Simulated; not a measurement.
# CH₉B₂NSi: single points with varied inputs, part 2 of 2

Gaussian basis; the settings change from run to run. Earlier steps stand in the parts before.

## Step 6: HSE06/aug-pcseg-2

This run has charge +1, multiplicity 2.

in.yaml reads:

```yaml
crystal:
  periodic: [false, false, false]
  atoms:
    - {symbol: B, position_ang: [-1.913020, -0.532207, 0.501835]}
    - {symbol: C, position_ang: [-0.888848, -0.900070, -0.585825]}
    - {symbol: B, position_ang: [0.407828, -0.182704, 0.016608]}
    - {symbol: N, position_ang: [0.996197, -0.699149, 1.168720]}
    - {symbol: Si, position_ang: [1.173891, 1.487973, -0.825794]}
    - {symbol: H, position_ang: [-2.491891, 0.517066, 0.479768]}
    - {symbol: H, position_ang: [-2.084052, -1.252042, 1.446530]}
    - {symbol: H, position_ang: [-1.107851, -0.485019, -1.570862]}
    - {symbol: H, position_ang: [-0.686918, -1.973209, -0.652338]}
    - {symbol: H, position_ang: [1.816371, -0.302720, 1.595729]}
    - {symbol: H, position_ang: [0.649369, -1.516618, 1.647206]}
    - {symbol: H, position_ang: [2.333533, 2.036343, -0.060499]}
    - {symbol: H, position_ang: [0.140907, 2.559355, -0.917001]}
    - {symbol: H, position_ang: [1.641684, 1.213602, -2.215278]}
basis:
  gaussian: {orbitals: aug-pcseg-2}
total_charge: 1
magnetization: {spin_polarized: true, initial_magnetization: 1}
hamiltonian: {xc: {name: HSE06}}
```

Command:

```
> dft run in.yaml --threads 4 --pin off --events-out ev --progress --plain --max-ram 10444MiB
```

The log of the run, cut to the lines that bear on the results:

```text
Functional definition: HSE06
  name "HSE06"
  cite "Heyd, Scuseria & Ernzerhof, J. Chem. Phys. 118, 8207 (2003) doi:10.1063/1.1564060"
  cite "Krukau, Vydrov, Izmaylov & Scuseria, J. Chem. Phys. 125, 224106 (2006) doi:10.1063/1.2404663"
  cite "Heyd & Scuseria, J. Chem. Phys. 120, 7274 (2004) doi:10.1063/1.1668634"
  cite "Ernzerhof & Perdew, J. Chem. Phys. 109, 3313 (1998) doi:10.1063/1.476928"
  cite "Perdew, Burke & Ernzerhof, Phys. Rev. Lett. 77, 3865 (1996) doi:10.1103/PhysRevLett.77.3865"
  parent pbe
[...]
  # The whole range is PBE's own exchange, as in plane waves. The composition of these papers is wPBEh.
[...]
1677 factors; their error is unknown
224 factors; integrals over basis functions are off by at most 2.5e-6 eV
[...]
mean field -11887.85868535 eV, -436.8707488065 hartree, gradient 3.4e-5 eV, S^2 0.755438; 3 other end points of the search recorded, 0 dependent functions left out
reference -11887.85874749 eV, -436.8707510903 hartree; 23, 22 occupied and 418, 419 virtual orbitals, 1677 factors
Total energy: -11887.85874749 eV, -436.8707510903 hartree
```

It took 24 s on 4 threads of INTEL XEON PLATINUM 8581C at 2.10GHz, shared host; peak memory 2.5 GiB.

⟨S²⟩ 0.755.

## Step 7: MP2/def2-TZVP

Options: atoms shaken by 0.15 Å.

in.yaml reads:

```yaml
crystal:
  periodic: [false, false, false]
  atoms:
    - {symbol: B, position_ang: [-1.832047, -0.516259, 0.666019]}
    - {symbol: C, position_ang: [-0.669235, -1.016515, -0.232083]}
    - {symbol: B, position_ang: [0.248569, -0.473683, 0.057460]}
    - {symbol: N, position_ang: [1.021590, -0.781367, 1.379705]}
    - {symbol: Si, position_ang: [1.130562, 1.435646, -0.959278]}
    - {symbol: H, position_ang: [-2.305190, 0.478436, 0.164440]}
    - {symbol: H, position_ang: [-1.749981, -1.224757, 1.446801]}
    - {symbol: H, position_ang: [-1.319401, -0.310031, -1.687020]}
    - {symbol: H, position_ang: [-0.592642, -1.922093, -0.709128]}
    - {symbol: H, position_ang: [1.802185, -0.411750, 1.699472]}
    - {symbol: H, position_ang: [0.706413, -1.677210, 1.528050]}
    - {symbol: H, position_ang: [2.333931, 2.032703, 0.107225]}
    - {symbol: H, position_ang: [0.211836, 2.551627, -0.414450]}
    - {symbol: H, position_ang: [1.534432, 1.439325, -2.364222]}
basis:
  gaussian: {orbitals: def2-TZVP}
hamiltonian: {xc: {name: HF}}
correlation: {method: mp2}
output: {forces: true}
```

Same command.

The log of the run, cut to the lines that bear on the results:

```text
Functional definition: HF
  name "HF"
  cite "Fock, Z. Phys. 61, 126 (1930) doi:10.1007/BF01340294"
  parent pbe
[...]
1449 factors; integrals over basis functions are off by at most 1.1e-3 eV
[...]
mean field -11850.30447350 eV, -435.4906569764 hartree, gradient 2.6e-6 eV, S^2 0.000000; 0 other end points of the search recorded, 0 dependent functions left out; unrestricted orbitals would lower it
9 core orbitals not correlated: weight in the atoms' cores, before any rotation towards them, 1.000 or more for the frozen orbitals, at most 0.000 for the correlated occupied ones
reference -11850.30447350 eV, -435.4906569764 hartree; 14, 14 occupied and 192, 192 virtual orbitals, 1449 factors
second order -19.52581541 eV of doubles, -0.00000000 eV of singles
[...]
Total energy: -11869.83028892 eV, -436.2082174577 hartree
[...]
Atom 4 at     1.130562     1.435646    -0.959278 Å, force     0.642848     0.306345     4.783852 eV/Å
Atom 5 at    -2.305190     0.478436     0.164440 Å, force    -0.427044    -0.375418     1.538995 eV/Å
Atom 6 at    -1.749981    -1.224757     1.446801 Å, force    -1.446965    -2.361512     4.346517 eV/Å
Atom 7 at    -1.319401    -0.310031    -1.687020 Å, force     1.280307    -1.623746     2.571622 eV/Å
Atom 8 at    -0.592642    -1.922093    -0.709128 Å, force    -0.538449    -2.921554    -0.226862 eV/Å
Atom 9 at     1.802185    -0.411750     1.699472 Å, force     4.495435     1.724142     1.641231 eV/Å
Atom 10 at     0.706413    -1.677210     1.528050 Å, force     0.165344    -2.499736     1.837836 eV/Å
Atom 11 at     2.333931     2.032703     0.107225 Å, force    -1.157364    -1.126388    -1.894861 eV/Å
Atom 12 at     0.211836     2.551627    -0.414450 Å, force    -0.007233    -0.645701    -1.160601 eV/Å
Atom 13 at     1.534432     1.439325    -2.364222 Å, force    -0.125775     0.067367    -0.314373 eV/Å
Dipole moment:    -0.215955    -0.569741    -0.017729 e Å
```

Wall time 4.8 s (4 threads of INTEL XEON PLATINUM 8581C at 2.10GHz, shared host).

Largest force 40.386 eV/Å, dipole 2.93 D.

## Step 8: CAM-B3LYP/def2-TZVPP

This run has multiplicity 3, density fitting with def2-universal-jkfit.

in.yaml reads:

```yaml
crystal:
  periodic: [false, false, false]
  atoms:
    - {symbol: B, position_ang: [-1.913020, -0.532207, 0.501835]}
    - {symbol: C, position_ang: [-0.888848, -0.900070, -0.585825]}
    - {symbol: B, position_ang: [0.407828, -0.182704, 0.016608]}
    - {symbol: N, position_ang: [0.996197, -0.699149, 1.168720]}
    - {symbol: Si, position_ang: [1.173891, 1.487973, -0.825794]}
    - {symbol: H, position_ang: [-2.491891, 0.517066, 0.479768]}
    - {symbol: H, position_ang: [-2.084052, -1.252042, 1.446530]}
    - {symbol: H, position_ang: [-1.107851, -0.485019, -1.570862]}
    - {symbol: H, position_ang: [-0.686918, -1.973209, -0.652338]}
    - {symbol: H, position_ang: [1.816371, -0.302720, 1.595729]}
    - {symbol: H, position_ang: [0.649369, -1.516618, 1.647206]}
    - {symbol: H, position_ang: [2.333533, 2.036343, -0.060499]}
    - {symbol: H, position_ang: [0.140907, 2.559355, -0.917001]}
    - {symbol: H, position_ang: [1.641684, 1.213602, -2.215278]}
basis:
  gaussian: {orbitals: def2-TZVPP, fitting: {mean_field: def2-universal-jkfit}}
magnetization: {spin_polarized: true, initial_magnetization: 2}
hamiltonian: {xc: {name: CAM-B3LYP}}
output: {forces: true}
```

Launched as before.

The log of the run, cut to the lines that bear on the results:

```text
Functional definition: CAM-B3LYP
  name "CAM-B3LYP"
  cite "Yanai, Tew & Handy, Chem. Phys. Lett. 393, 51 (2004) doi:10.1016/j.cplett.2004.06.011"
  cite "Iikura, Tsuneda, Yanai & Hirao, J. Chem. Phys. 115, 3540 (2001) doi:10.1063/1.1383587"
  cite "Becke, Phys. Rev. A 38, 3098 (1988) doi:10.1103/PhysRevA.38.3098"
  cite "Lee, Yang & Parr, Phys. Rev. B 37, 785 (1988) doi:10.1103/PhysRevB.37.785"
  cite "Vosko, Wilk & Nusair, Can. J. Phys. 58, 1200 (1980) doi:10.1139/p80-159"
[...]
  # Exact exchange under (alpha + beta erf(omega r))/r, Becke's under what is left of 1/r.
[...]
592 factors; integrals over basis functions are off by at most 1.1e0 eV
592 factors; integrals over basis functions are off by at most 8.5e-6 eV
[...]
mean field -11899.35593825 eV, -437.2932650577 hartree, gradient 7.9e-6 eV, S^2 2.008263; 4 other end points of the search recorded, 0 dependent functions left out
[...]
Atom 4 at     1.173891     1.487973    -0.825794 Å, force    -0.304207     1.091848    -0.975512 eV/Å
Atom 5 at    -2.491891     0.517066     0.479768 Å, force     0.003390    -0.213593    -0.231402 eV/Å
Atom 6 at    -2.084052    -1.252042     1.446530 Å, force     0.173658    -0.157694    -0.207612 eV/Å
Atom 7 at    -1.107851    -0.485019    -1.570862 Å, force    -0.524447    -0.328402     0.001304 eV/Å
Atom 8 at    -0.686918    -1.973209    -0.652338 Å, force     0.414448     0.094012    -0.372677 eV/Å
Atom 9 at     1.816371    -0.302720     1.595729 Å, force     0.028100    -0.219751     0.016913 eV/Å
Atom 10 at     0.649369    -1.516618     1.647206 Å, force    -0.154552     0.215841     0.018404 eV/Å
Atom 11 at     2.333533     2.036343    -0.060499 Å, force    -0.210936    -0.466399     0.167615 eV/Å
Atom 12 at     0.140907     2.559355    -0.917001 Å, force     0.096737    -0.201692     0.006897 eV/Å
Atom 13 at     1.641684     1.213602    -2.215278 Å, force    -0.042181    -0.082002     0.143562 eV/Å
Dipole moment:     0.642231    -0.059025    -0.057846 e Å
```

Run time: 12 s. Hardware: 4 threads of INTEL XEON PLATINUM 8581C at 2.10GHz, shared host; peak memory 0.96 GiB.

Largest force 2.640 eV/Å, dipole 3.11 D, ⟨S²⟩ 2.008.

## Step 9: wB97X-V/def2-mTZVPP

Options: multiplicity 3.

in.yaml: that of step 8 with these lines changed.

```diff
@@ -18,5 +18,5 @@
 basis:
-  gaussian: {orbitals: def2-TZVPP, fitting: {mean_field: def2-universal-jkfit}}
+  gaussian: {orbitals: def2-mTZVPP}
 magnetization: {spin_polarized: true, initial_magnetization: 2}
-hamiltonian: {xc: {name: CAM-B3LYP}}
+hamiltonian: {xc: {name: wB97X-V}}
 output: {forces: true}
```

Launched as before.

The log of the run, cut to the lines that bear on the results:

```text
Functional definition: wB97X-V
  name "wB97X-V"
  cite "Mardirossian & Head-Gordon, Phys. Chem. Chem. Phys. 16, 9904 (2014) doi:10.1039/C3CP54374A"
  cite "Becke, J. Chem. Phys. 107, 8554 (1997) doi:10.1063/1.475007"
  cite "Vydrov & Van Voorhis, J. Chem. Phys. 133, 244103 (2010) doi:10.1063/1.3521275"
[...]
      + integral(e_c_pw_opposite_spin*poly(b97_u_opposite, cos0, cos1)) + vv10(b, c)
1428 factors; integrals over basis functions are off by at most 1.3e-3 eV
380 factors; integrals over basis functions are off by at most 7.6e-6 eV
[...]
mean field -11898.64844587 eV, -437.2672651922 hartree, gradient 1.8e-5 eV, S^2 2.008030; 4 other end points of the search recorded, 0 dependent functions left out
[...]
reference -11898.64844396 eV, -437.2672651220 hartree; 24, 22 occupied and 129, 131 virtual orbitals, 1428 factors
Total energy: -11898.64844396 eV, -437.2672651220 hartree
[...]
Atom 4 at     1.173891     1.487973    -0.825794 Å, force    -0.299523     1.159251    -1.016225 eV/Å
Atom 5 at    -2.491891     0.517066     0.479768 Å, force    -0.108210    -0.055281    -0.239462 eV/Å
Atom 6 at    -2.084052    -1.252042     1.446530 Å, force     0.126124    -0.227843    -0.064915 eV/Å
Atom 7 at    -1.107851    -0.485019    -1.570862 Å, force    -0.530721    -0.251402    -0.179431 eV/Å
Atom 8 at    -0.686918    -1.973209    -0.652338 Å, force     0.457577    -0.063601    -0.381391 eV/Å
Atom 9 at     1.816371    -0.302720     1.595729 Å, force     0.143900    -0.174759     0.098088 eV/Å
Atom 10 at     0.649369    -1.516618     1.647206 Å, force    -0.195220     0.109584     0.073479 eV/Å
Atom 11 at     2.333533     2.036343    -0.060499 Å, force    -0.149284    -0.461401     0.236149 eV/Å
Atom 12 at     0.140907     2.559355    -0.917001 Å, force     0.016057    -0.135752     0.000272 eV/Å
Atom 13 at     1.641684     1.213602    -2.215278 Å, force    -0.019335    -0.108445     0.058550 eV/Å
Dipole moment:     0.609313    -0.038856    -0.076145 e Å
```

Run time: 18 s. Hardware: 4 threads of INTEL XEON PLATINUM 8581C at 2.10GHz, shared host; peak memory 0.75 GiB.

Largest force 2.654 eV/Å, dipole 2.96 D, ⟨S²⟩ 2.008.

## Step 10: The runs in one table

```csv
level,charge,multiplicity,geometry,functions,energy (eV),time
PBE0-DH/def2-SVPD,0,1,shaken,176,-11890.071,6.5 s
BHLYP/cc-pVDZ,1,2,relaxed,119,-11892.619,15 s
r2SCANh/def2-mTZVPP,1,2,relaxed,153,-11892.931,6 s
wB97X/aug-cc-pVTZ,0,3,scaled,441,-11913.798,59 s
HSE06/aug-pcseg-2,1,2,relaxed,441,-11887.859,24 s
MP2/def2-TZVP,0,1,shaken,215,-11869.830,4.8 s
CAM-B3LYP/def2-TZVPP,0,3,relaxed,292,-11899.356,12 s
wB97X-V/def2-mTZVPP,0,3,relaxed,153,-11898.648,18 s
```

## Step 11: Summary of results

The summary covers parts 1 to 2.

```
quantity                    value
    runs                        8
quickest     MP2/def2-TZVP, 4.8 s
 slowest  wB97X/aug-cc-pVTZ, 59 s
```

**Reading.** The runs differ in state or geometry as well as level, so their energies can't be set against each other. wB97X/aug-cc-pVTZ took 12 times as long as MP2/def2-TZVP. The jobs differ in tasks and options as well as level.

Hardware for the timed runs behind this: 4 threads of Intel Xeon Platinum 8581C. The machines were shared with other jobs. The program was a development build.
